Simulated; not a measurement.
**C2H4ClNOSi: single points with varied inputs**

Aim: run C2H4ClNOSi under a spread of inputs, and see what each costs and gives.

Computed with an electronic-structure code, Gaussian basis. Level: the settings change from run to run.

## 1. The geometry

The structure was relaxed beforehand with PBE0-D4 in a triple-zeta def2 set.

SMILES `N=C1OC1([SiH3])Cl`, 10 atoms, charge 0, spin multiplicity 1.

Atoms are counted from 1 here; the program's logs count them from 0.

Bond lengths: N1–C2 1.240 Å, N1–H7 1.019 Å, C2–O3 1.344 Å, C2–C4 1.432 Å, O3–C4 1.492 Å, C4–Si5 1.892 Å, C4–Cl6 1.749 Å, Si5–H8 1.480 Å, Si5–H9 1.482 Å, Si5–H10 1.481 Å. Angles: C2–N1–H7 112.0°, N1–C2–O3 143.4°, N1–C2–C4 151.7°, O3–C2–C4 64.9°, C2–O3–C4 60.4°, C2–C4–O3 54.7°, C2–C4–Si5 125.0°, C2–C4–Cl6 118.0°, O3–C4–Si5 115.8°, O3–C4–Cl6 114.4°, Si5–C4–Cl6 114.2°, C4–Si5–H8 107.7°, C4–Si5–H9 107.5°, C4–Si5–H10 107.6°, H8–Si5–H9 111.4°, H8–Si5–H10 111.0°, H9–Si5–H10 111.4°.

Coordinates:

| atom | x (Å) | y (Å) | z (Å) |
| --- | --- | --- | --- |
| N1 | -2.0261 | -1.3184 | 0.2089 |
| C2 | -1.0485 | -0.6298 | 0.5386 |
| O3 | -0.0869 | -0.4970 | 1.4678 |
| C4 | -0.1605 | 0.4755 | 0.3387 |
| Si5 | 1.3169 | 0.4802 | -0.8429 |
| Cl6 | -0.7184 | 2.0689 | 0.7941 |
| H7 | -2.1970 | -2.0788 | 0.8651 |
| H8 | 0.9113 | 1.2036 | -2.0693 |
| H9 | 1.6588 | -0.9313 | -1.1360 |
| H10 | 2.4334 | 1.1759 | -0.1621 |

## 2. SVWN5/STO-3G

Options: density fitting with def2-universal-jkfit, a point charge of 0.50 e beside it, relativity set to scalar.

The input, in.yaml:

```yaml
crystal:
  periodic: [false, false, false]
  atoms:
    - {symbol: N, position_ang: [-2.026055, -1.318422, 0.208872]}
    - {symbol: C, position_ang: [-1.048473, -0.629772, 0.538643]}
    - {symbol: O, position_ang: [-0.086859, -0.497033, 1.467826]}
    - {symbol: C, position_ang: [-0.160493, 0.475539, 0.338746]}
    - {symbol: Si, position_ang: [1.316944, 0.480175, -0.842916]}
    - {symbol: Cl, position_ang: [-0.718399, 2.068869, 0.794122]}
    - {symbol: H, position_ang: [-2.197021, -2.078798, 0.865053]}
    - {symbol: H, position_ang: [0.911268, 1.203582, -2.069285]}
    - {symbol: H, position_ang: [1.658751, -0.931260, -1.136034]}
    - {symbol: H, position_ang: [2.433437, 1.175920, -0.162127]}
basis:
  gaussian: {orbitals: STO-3G, fitting: {mean_field: def2-universal-jkfit}, point_charges: [{charge: 0.50, position_ang: [6.347, 0.808, 0.377]}]}
hamiltonian: {xc: {name: SVWN5}, pseudopotentials: {relativity: scalar}}
```

Started as:

```sh
$ dft run in.yaml --threads 4 --pin off --events-out ev --progress --plain --max-ram 10444MiB
```

Standard output:

```text
Functional definition: SVWN5
  name "SVWN5"
  cite "Dirac, Proc. Camb. Phil. Soc. 26, 376 (1930) doi:10.1017/S0305004100016108"
  cite "Slater, Phys. Rev. 81, 385 (1951) doi:10.1103/PhysRev.81.385"
  cite "Vosko, Wilk & Nusair, Can. J. Phys. 58, 1200 (1980) doi:10.1139/p80-159"
  exchange = slater_x
  correlation = vwn5_c
632 factors; integrals over basis functions are off by at most 9.1e-3 eV
mean field evaluation 1: about -25692.6693 eV, gradient 3.7e1 eV
mean field evaluation 2: about -25662.4220 eV, gradient 1.1e2 eV
mean field evaluation 4: about -25696.4237 eV, gradient 1.2e1 eV
mean field evaluation 8: about -25696.8501 eV, gradient 2.9e-1 eV
mean field evaluation 16: about -25696.8503 eV, gradient 3.0e-5 eV
mean field -25696.85032683 eV, -944.3418315601 hartree, gradient 3.0e-5 eV, S^2 0.000000; 0 other end points of the search recorded, 0 dependent functions left out
reference -25696.85034796 eV, -944.3418323366 hartree; 31, 31 occupied and 11, 11 virtual orbitals, 632 factors
Total energy: -25696.85034796 eV, -944.3418323366 hartree
Relativity: scalar
```

Run time: 0.2 s. Hardware: 4 threads of Intel Xeon 6975P-C, shared host.

## 3. B3LYP5/STO-3G

Set apart from the defaults: charge -1, multiplicity 2.

in.yaml, as its differences from that of step 2:

```diff
@@ -14,3 +14,5 @@
 basis:
-  gaussian: {orbitals: STO-3G, fitting: {mean_field: def2-universal-jkfit}, point_charges: [{charge: 0.50, position_ang: [6.347, 0.808, 0.377]}]}
-hamiltonian: {xc: {name: SVWN5}, pseudopotentials: {relativity: scalar}}
+  gaussian: {orbitals: STO-3G}
+total_charge: -1
+magnetization: {spin_polarized: true, initial_magnetization: 1}
+hamiltonian: {xc: {name: B3LYP5}}
```

Launched as before.

Standard output, shortened:

```text
Functional definition: B3LYP5
  name "B3LYP5"
  cite "Stephens, Devlin, Chabalowski & Frisch, J. Phys. Chem. 98, 11623 (1994) doi:10.1021/j100096a001"
  cite "Becke, Phys. Rev. A 38, 3098 (1988) doi:10.1103/PhysRevA.38.3098"
  cite "Lee, Yang & Parr, Phys. Rev. B 37, 785 (1988) doi:10.1103/PhysRevB.37.785"
  cite "Vosko, Wilk & Nusair, Can. J. Phys. 58, 1200 (1980) doi:10.1139/p80-159"
[...]
535 factors; integrals over basis functions are off by at most 3.5e-5 eV
[...]
mean field -25760.24732893 eV, -946.6716284154 hartree, gradient 2.9e-5 eV, S^2 0.751471; 2 other end points of the search recorded, 0 dependent functions left out
reference -25760.24751781 eV, -946.6716353567 hartree; 32, 31 occupied and 10, 11 virtual orbitals, 535 factors
Total energy: -25760.24751781 eV, -946.6716353567 hartree
```

It took 0.6 s on 4 threads of Intel Xeon 6975P-C, shared host.

⟨S²⟩ 0.751.

## 4. HF/pcseg-2

This run has multiplicity 3.

in.yaml, as its differences from that of step 3:

```diff
@@ -14,5 +14,4 @@
 basis:
-  gaussian: {orbitals: STO-3G}
-total_charge: -1
-magnetization: {spin_polarized: true, initial_magnetization: 1}
-hamiltonian: {xc: {name: B3LYP5}}
+  gaussian: {orbitals: pcseg-2}
+magnetization: {spin_polarized: true, initial_magnetization: 2}
+hamiltonian: {xc: {name: HF}}
```

The command is unchanged.

Standard output:

```text
Functional definition: HF
  name "HF"
  cite "Fock, Z. Phys. 61, 126 (1930) doi:10.1007/BF01340294"
  parent pbe
  exchange = exact_x
  correlation = 0
1750 factors; their error is unknown
mean field evaluation 1: about -25996.4639 eV, gradient 3.0e1 eV
mean field evaluation 2: about -25998.5690 eV, gradient 2.7e1 eV
mean field evaluation 4: about -26001.8238 eV, gradient 2.4e0 eV
mean field evaluation 8: about -26002.1071 eV, gradient 2.1e0 eV
mean field evaluation 16: about -26003.1415 eV, gradient 8.7e0 eV
mean field evaluation 32: about -26004.3183 eV, gradient 6.0e-1 eV
mean field evaluation 64: about -26004.4990 eV, gradient 6.2e-1 eV
mean field evaluation 96: about -26003.7109 eV, gradient 1.5e0 eV
mean field evaluation 128: about -26001.8537 eV, gradient 1.9e0 eV
mean field -26004.52032338 eV, -955.6484953874 hartree, gradient 1.6e-5 eV, S^2 2.029361; 4 other end points of the search recorded, 0 dependent functions left out
reference -26004.52032338 eV, -955.6484953874 hartree; 32, 30 occupied and 212, 214 virtual orbitals, 1750 factors
Total energy: -26004.52032338 eV, -955.6484953874 hartree
```

Run time: 17 s. Hardware: 4 threads of Intel Xeon 6975P-C, shared host; peak memory 1.3 GiB.

⟨S²⟩ 2.029.

## 5. wB97/aug-cc-pVDZ

in.yaml, as its differences from that of step 4:

```diff
@@ -14,4 +14,4 @@
 basis:
-  gaussian: {orbitals: pcseg-2}
-magnetization: {spin_polarized: true, initial_magnetization: 2}
-hamiltonian: {xc: {name: HF}}
+  gaussian: {orbitals: aug-cc-pVDZ}
+hamiltonian: {xc: {name: wB97}}
+output: {forces: true}
```

Launched as before.

Standard output, shortened:

```text
Functional definition: wB97
  name "wB97"
  cite "Chai & Head-Gordon, J. Chem. Phys. 128, 084106 (2008) doi:10.1063/1.2834918"
  cite "Becke, J. Chem. Phys. 107, 8554 (1997) doi:10.1063/1.475007"
[...]
  # The coefficients of nought are those of the uniform gas.
[...]
      + integral(e_c_pw_opposite_spin*poly(b97_u_opposite, 1, cos1, cos2, cos3, cos4))
1763 factors; their error is unknown
863 factors; integrals over basis functions are off by at most 2.1e-5 eV
[...]
mean field -26073.96600763 eV, -958.2005772115 hartree, gradient 1.6e-5 eV, S^2 0.000000; 0 other end points of the search recorded, 0 dependent functions left out
[...]
reference -26073.96598594 eV, -958.2005764143 hartree; 31, 31 occupied and 151, 151 virtual orbitals, 1763 factors
Total energy: -26073.96598594 eV, -958.2005764143 hartree
Atom 0 at    -2.026055    -1.318422     0.208872 Å, force    -0.670649    -0.380303    -0.322063 eV/Å
Atom 1 at    -1.048473    -0.629772     0.538643 Å, force     0.082266     0.128691    -0.038439 eV/Å
Atom 2 at    -0.086859    -0.497033     1.467826 Å, force     0.297215     0.043874     0.329716 eV/Å
Atom 3 at    -0.160493     0.475539     0.338746 Å, force     0.084346     0.205503     0.038105 eV/Å
Atom 4 at     1.316944     0.480175    -0.842916 Å, force     0.190713    -0.023016    -0.138801 eV/Å
Atom 5 at    -0.718399     2.068869     0.794122 Å, force    -0.072981     0.128807     0.088260 eV/Å
Atom 6 at    -2.197021    -2.078798     0.865053 Å, force     0.006185    -0.101615     0.110165 eV/Å
Atom 7 at     0.911268     1.203582    -2.069285 Å, force    -0.068191     0.097801    -0.145648 eV/Å
Atom 8 at     1.658751    -0.931260    -1.136034 Å, force     0.026050    -0.190544    -0.023631 eV/Å
Atom 9 at     2.433437     1.175920    -0.162127 Å, force     0.125047     0.090802     0.102338 eV/Å
Dipole moment:     0.346621    -0.072085    -0.079038 e Å
```

Run time: 3.6 s. Hardware: 4 threads of Intel Xeon 6975P-C, shared host; peak memory 0.55 GiB.

Largest force 0.836 eV/Å, dipole 1.74 D.

## 6. CAM-B3LYP/x2c-TZVPPall

Set apart from the defaults: a grid of angular degree 47, finite nuclei, the search for lower states set to light.

in.yaml, as its differences from that of step 5:

```diff
@@ -14,4 +14,5 @@
 basis:
-  gaussian: {orbitals: aug-cc-pVDZ}
-hamiltonian: {xc: {name: wB97}}
+  gaussian: {orbitals: x2c-TZVPPall, final_grid: {core_spheres: 20, valence_spheres: 16, degree: 47}, nuclear_model: gaussian}
+hamiltonian: {xc: {name: CAM-B3LYP}}
+scf: {lower_state_search: light}
 output: {forces: true}
```

Same command.

Standard output, shortened:

```text
Functional definition: CAM-B3LYP
  name "CAM-B3LYP"
  cite "Yanai, Tew & Handy, Chem. Phys. Lett. 393, 51 (2004) doi:10.1016/j.cplett.2004.06.011"
  cite "Iikura, Tsuneda, Yanai & Hirao, J. Chem. Phys. 115, 3540 (2001) doi:10.1063/1.1383587"
  cite "Becke, Phys. Rev. A 38, 3098 (1988) doi:10.1103/PhysRevA.38.3098"
  cite "Lee, Yang & Parr, Phys. Rev. B 37, 785 (1988) doi:10.1103/PhysRevB.37.785"
  cite "Vosko, Wilk & Nusair, Can. J. Phys. 58, 1200 (1980) doi:10.1139/p80-159"
[...]
  # Exact exchange under (alpha + beta erf(omega r))/r, Becke's under what is left of 1/r.
[...]
1501 factors; their error is unknown
339 factors; integrals over basis functions are off by at most 1.2e-5 eV
[...]
mean field -26133.64482555 eV, -960.3937333181 hartree, gradient 1.8e-5 eV, S^2 0.000000; 0 other end points of the search recorded, 0 dependent functions left out
[...]
Relativity: scalar
Atom 0 at    -2.026055    -1.318422     0.208872 Å, force     0.189213     0.043254     0.164455 eV/Å
Atom 1 at    -1.048473    -0.629772     0.538643 Å, force    -0.128392    -0.023512    -0.096830 eV/Å
Atom 2 at    -0.086859    -0.497033     1.467826 Å, force    -0.036179    -0.057705     0.023258 eV/Å
Atom 3 at    -0.160493     0.475539     0.338746 Å, force     0.045358    -0.088676    -0.106875 eV/Å
Atom 4 at     1.316944     0.480175    -0.842916 Å, force     0.100709    -0.016166    -0.071547 eV/Å
Atom 5 at    -0.718399     2.068869     0.794122 Å, force    -0.049743     0.105156     0.051359 eV/Å
Atom 6 at    -2.197021    -2.078798     0.865053 Å, force    -0.007436     0.038083    -0.054605 eV/Å
Atom 7 at     0.911268     1.203582    -2.069285 Å, force     0.048178    -0.080671     0.135208 eV/Å
Atom 8 at     1.658751    -0.931260    -1.136034 Å, force    -0.035580     0.158565     0.031551 eV/Å
Atom 9 at     2.433437     1.175920    -0.162127 Å, force    -0.126127    -0.078328    -0.075975 eV/Å
Dipole moment:     0.324386    -0.048298    -0.073737 e Å
```

Wall time 4.8 s (4 threads of Intel Xeon 6975P-C, shared host); peak memory 0.99 GiB.

Largest force 0.254 eV/Å, dipole 1.61 D.

## 7. LC-wPBE/def2-SVPD

This run has coordinates scaled by 1.12, high accuracy.

The input, in.yaml:

```yaml
crystal:
  periodic: [false, false, false]
  atoms:
    - {symbol: N, position_ang: [-2.269182, -1.476633, 0.233937]}
    - {symbol: C, position_ang: [-1.174290, -0.705345, 0.603280]}
    - {symbol: O, position_ang: [-0.097282, -0.556677, 1.643965]}
    - {symbol: C, position_ang: [-0.179752, 0.532604, 0.379396]}
    - {symbol: Si, position_ang: [1.474977, 0.537796, -0.944066]}
    - {symbol: Cl, position_ang: [-0.804606, 2.317133, 0.889417]}
    - {symbol: H, position_ang: [-2.460663, -2.328254, 0.968859]}
    - {symbol: H, position_ang: [1.020620, 1.348012, -2.317599]}
    - {symbol: H, position_ang: [1.857801, -1.043011, -1.272359]}
    - {symbol: H, position_ang: [2.725450, 1.317031, -0.181582]}
basis:
  gaussian: {orbitals: def2-SVPD}
hamiltonian: {xc: {name: LC-wPBE}}
accuracy: high
output: {forces: true}
```

Same command.

Standard output, shortened:

```text
Functional definition: LC-wPBE
  name "LC-wPBE"
  cite "Vydrov & Scuseria, J. Chem. Phys. 125, 234109 (2006) doi:10.1063/1.2409292"
  cite "Heyd & Scuseria, J. Chem. Phys. 120, 7274 (2004) doi:10.1063/1.1668634"
  cite "Ernzerhof & Perdew, J. Chem. Phys. 109, 3313 (1998) doi:10.1063/1.476928"
  cite "Perdew, Burke & Ernzerhof, Phys. Rev. Lett. 77, 3865 (1996) doi:10.1103/PhysRevLett.77.3865"
  parent pbe
[...]
3388 factors; integrals over basis functions are off by at most 3.6e-9 eV
999 factors; integrals over basis functions are off by at most 2.4e-9 eV
[...]
mean field -26050.88134446 eV, -957.3522314873 hartree, gradient 4.7e-8 eV, S^2 0.000000; 0 other end points of the search recorded, 0 dependent functions left out
[...]
reference -26050.88134446 eV, -957.3522314873 hartree; 31, 31 occupied and 135, 135 virtual orbitals, 3388 factors
Total energy: -26050.88134446 eV, -957.3522314873 hartree
Atom 0 at    -2.269182    -1.476633     0.233937 Å, force     5.693397     2.100397     4.058027 eV/Å
Atom 1 at    -1.174290    -0.705345     0.603280 Å, force    -0.764676    -0.854926     0.549966 eV/Å
Atom 2 at    -0.097282    -0.556677     1.643965 Å, force    -3.307160     1.677268    -5.372903 eV/Å
Atom 3 at    -0.179752     0.532604     0.379396 Å, force    -1.605769    -2.530762     1.919310 eV/Å
Atom 4 at     1.474977     0.537796    -0.944066 Å, force    -0.135921     0.047880     0.231264 eV/Å
Atom 5 at    -0.804606     2.317133     0.889417 Å, force     1.076362    -3.282876    -0.809845 eV/Å
Atom 6 at    -2.460663    -2.328254     0.968859 Å, force     1.004034     2.863258    -2.108713 eV/Å
Atom 7 at     1.020620     1.348012    -2.317599 Å, force     0.574502    -1.178783     2.052874 eV/Å
Atom 8 at     1.857801    -1.043011    -1.272359 Å, force    -0.644529     2.295737     0.539702 eV/Å
Atom 9 at     2.725450     1.317031    -0.181582 Å, force    -1.890240    -1.137192    -1.059682 eV/Å
Dipole moment:     0.439662    -0.115355    -0.268700 e Å
```

Run time: 6 s. Hardware: 4 threads of Intel Xeon 6975P-C, shared host; peak memory 1 GiB.

Largest force 7.300 eV/Å, dipole 2.54 D.

[end of part 1 of 2]
